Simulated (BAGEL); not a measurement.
**HF/6-31G(d) (density fitting with cc-pvqz-jkfit, spherical functions) run of C2H3Br (vinyl bromide)**

Aim: the vertical electron affinity of C2H3Br (vinyl bromide) at HF/6-31G* (density fitting with cc-pvqz-jkfit, spherical functions), from 2 runs. 

The results are computed with BAGEL 1.2.2.

4 further runs of the same task are left out: 2 that didn't finish, 2 set aside as unsound or not needed.

**What was measured.**

NIST CCCBDB quotes, for the gas: dipole moment 1.42 D.

The results are compared with them further down.

## 1. The structure to begin with

C2H3Br has 6 atoms, charge 0, and is taken as a singlet. As SMILES, `C=CBr`. Geometry: relaxed at PBE0-D4/def2-TZVP.

Bond lengths: C1–C2 1.319 Å, C2–Br3 1.881 Å, C1–H4 1.083 Å, C1–H5 1.084 Å, C2–H6 1.082 Å. Angles: C1–C2–Br3 123.4°, C1–C2–H6 124.1°, Br3–C2–H6 112.6°, C2–C1–H4 122.5°, C2–C1–H5 119.4°, H4–C1–H5 118.1°.

## 2. A single-point energy at HF/6-31G(d) (density fitting with cc-pvqz-jkfit, spherical functions)

input.json reads:

```json
{ "bagel": [

{
  "title": "molecule",
  "basis": "6-31gs.json",
  "df_basis": "cc-pvqz-jkfit",
  "angstrom": "true",
  "geometry": [
    { "atom": "C", "xyz": [   -0.550460,    0.207600,   -0.473000 ] },
    { "atom": "C", "xyz": [    0.418150,    0.025740,    0.403150 ] },
    { "atom": "Br", "xyz": [    1.201850,   -1.649360,    0.746820 ] },
    { "atom": "H", "xyz": [   -0.963860,   -0.603240,   -1.059290 ] },
    { "atom": "H", "xyz": [   -0.955390,    1.202650,   -0.619610 ] },
    { "atom": "H", "xyz": [    0.849720,    0.816610,    1.001930 ] }
  ]
},
{
  "title": "hf",
  "charge": 0
},
{
  "title": "print",
  "file": "orbitals.molden",
  "orbitals": "true"
}

]}
```

The basis set 6-31G* is read from a file made from the Basis Set Exchange's data (not shown).

Launch:

```
$ BAGEL_NUM_THREADS=1 BAGEL input.json > input.out
```

Log:

```text
* using 1 threads per process

  ===============================================================
  ===============================================================

  *** Geometry ***

  { "atom" : "C", "xyz" : [     -1.040219,      0.392307,     -0.893840 ] },
  { "atom" : "C", "xyz" : [      0.790189,      0.048642,      0.761843 ] },
  { "atom" : "Br", "xyz" : [      2.271167,     -3.116839,      1.411285 ] },
  { "atom" : "H", "xyz" : [     -1.821431,     -1.139958,     -2.001768 ] },
  { "atom" : "H", "xyz" : [     -1.805425,      2.272679,     -1.170893 ] },
  { "atom" : "H", "xyz" : [      1.605738,      1.543169,      1.893373 ] },

  Number of auxiliary basis functions:      583

  Since a DF basis is specified, we compute 2- and 3-index integrals:
    o Being stored without compression. Storage requirement is 0.020 GB

  Number of basis functions:       66
  Number of electrons      :       50

    * METHOD: MOLECULE                             0.35

  *** RHF ***

  === Nuclear Repulsion ===
   145.1867709474

      * DIIS with orbital gradients will be used.

  === RHF iteration (6-31gs.json) ===
      0      -2649.49673563          0.01197775           0.07
      1      -2649.54491555          0.00421376           0.07
      2      -2649.55034588          0.00153311           0.06
      3      -2649.55134157          0.00040912           0.07
      4      -2649.55140998          0.00011531           0.06
      5      -2649.55142323          0.00004144           0.07
      6      -2649.55142485          0.00001034           0.07
      7      -2649.55142493          0.00000386           0.07
      8      -2649.55142494          0.00000120           0.07
      9      -2649.55142494          0.00000052           0.07
     10      -2649.55142494          0.00000022           0.07
     11      -2649.55142494          0.00000007           0.06
     12      -2649.55142494          0.00000002           0.06
     13      -2649.55142494          0.00000001           0.07
    * SCF iteration converged.

    * Permanent dipole moment:
           (    0.342535,    -0.598732,     0.182095) a.u.

    * METHOD: HF                                   1.10

    * METHOD: PRINT                                0.01

  ===============================================================
```

Run time: 1.6 s. Hardware: 1 thread of Arm Neoverse V1, shared host.

## 3. The doublet anion at the same level

input.json reads:

```json
{ "bagel" : [

{
  "title" : "molecule",
  "basis" : "6-31gs.json",
  "df_basis" : "cc-pvqz-jkfit",
  "angstrom" : true,
  "geometry" : [
    { "atom" : "C", "xyz" : [      -0.550460,       0.207600,      -0.473000 ] },
    { "atom" : "C", "xyz" : [       0.418150,       0.025740,       0.403150 ] },
    { "atom" : "Br", "xyz" : [       1.201850,      -1.649360,       0.746820 ] },
    { "atom" : "H", "xyz" : [      -0.963860,      -0.603240,      -1.059290 ] },
    { "atom" : "H", "xyz" : [      -0.955390,       1.202650,      -0.619610 ] },
    { "atom" : "H", "xyz" : [       0.849720,       0.816610,       1.001930 ] }
  ]
},

{
  "title" : "uhf",
  "charge" : -1,
  "nopen" : 1
},

{
  "title" : "print",
  "file" : "orbitals.molden",
  "orbitals" : true
}

]}
```

The basis set 6-31G* is read from a file made from the Basis Set Exchange's data (not shown).

Launch:

```
$ BAGEL_NUM_THREADS=1 BAGEL input.json > input.out
```

Log:

```text
* using 1 threads per process

  ===============================================================
  ===============================================================

  *** Geometry ***

  { "atom" : "C", "xyz" : [     -1.040219,      0.392307,     -0.893840 ] },
  { "atom" : "C", "xyz" : [      0.790189,      0.048642,      0.761843 ] },
  { "atom" : "Br", "xyz" : [      2.271167,     -3.116839,      1.411285 ] },
  { "atom" : "H", "xyz" : [     -1.821431,     -1.139958,     -2.001768 ] },
  { "atom" : "H", "xyz" : [     -1.805425,      2.272679,     -1.170893 ] },
  { "atom" : "H", "xyz" : [      1.605738,      1.543169,      1.893373 ] },

  Number of auxiliary basis functions:      583

  Since a DF basis is specified, we compute 2- and 3-index integrals:
    o Being stored without compression. Storage requirement is 0.020 GB

  Number of basis functions:       66
  Number of electrons      :       50

    * METHOD: MOLECULE                             0.35

  *** Open-shell HF ***

  === Nuclear Repulsion ===
   145.1867709474

      * DIIS with orbital gradients will be used.

  === UHF iteration (6-31gs.json) ===
      0      -2649.32066236          0.03475551           0.14
      1      -2649.41680933          0.01572542           0.14
      2      -2649.43470694          0.00825292           0.14
      3      -2649.44071917          0.00090268           0.14
      4      -2649.44101812          0.00048269           0.13
      5      -2649.44109175          0.00018189           0.14
      6      -2649.44115181          0.00007189           0.14
      7      -2649.44116195          0.00002091           0.14
      8      -2649.44116267          0.00000859           0.14
      9      -2649.44116280          0.00000300           0.14
     10      -2649.44116289          0.00000119           0.14
     11      -2649.44116292          0.00000072           0.14
     12      -2649.44116294          0.00000027           0.14
     13      -2649.44116294          0.00000013           0.14
     14      -2649.44116294          0.00000005           0.14
     15      -2649.44116294          0.00000003           0.14
     16      -2649.44116294          0.00000001           0.14
     17      -2649.44116294          0.00000001           0.14
    * SCF iteration converged.

    * S^2 (UHF) is 0.7636

    * Permanent dipole moment:
           (   -0.903902,     0.984975,    -0.622753) a.u.

    * METHOD: UHF                                  2.66

    * METHOD: PRINT                                0.01

  ===============================================================
```

It took 3.3 s on 1 thread of Arm Neoverse V1, shared host.

## 4. What came out

Level: HF/6-31G* (density fitting with cc-pvqz-jkfit, spherical functions).

| quantity | value |
| --- | --- |
| singlet C2H3Br: total energy | -2649.55142 Eh |
| singlet C2H3Br: dipole moment | 1.81 D |
| singlet C2H3Br: HOMO energy | -9.84 eV |
| singlet C2H3Br: LUMO energy | 4.20 eV |
| singlet C2H3Br: HOMO–LUMO gap | 14.04 eV |
| doublet anion: total energy | -2649.44116 Eh |
| doublet anion: ⟨S²⟩ | 0.764 |
| vertical electron affinity (to the doublet anion) | -3.000 eV |

**Reading.** The anion lies 3.00 eV (69 kcal/mol) above the neutral: the electron isn't bound at this level, and such a value depends on the basis. Without diffuse functions anions come out too high. Hartree–Fock misses the correlation that binds many anions. At HF/6-31G*: Experiment gives 1.42 D for the dipole moment (NIST CCCBDB), so the computed value is 0.39 D (28 %) too high.
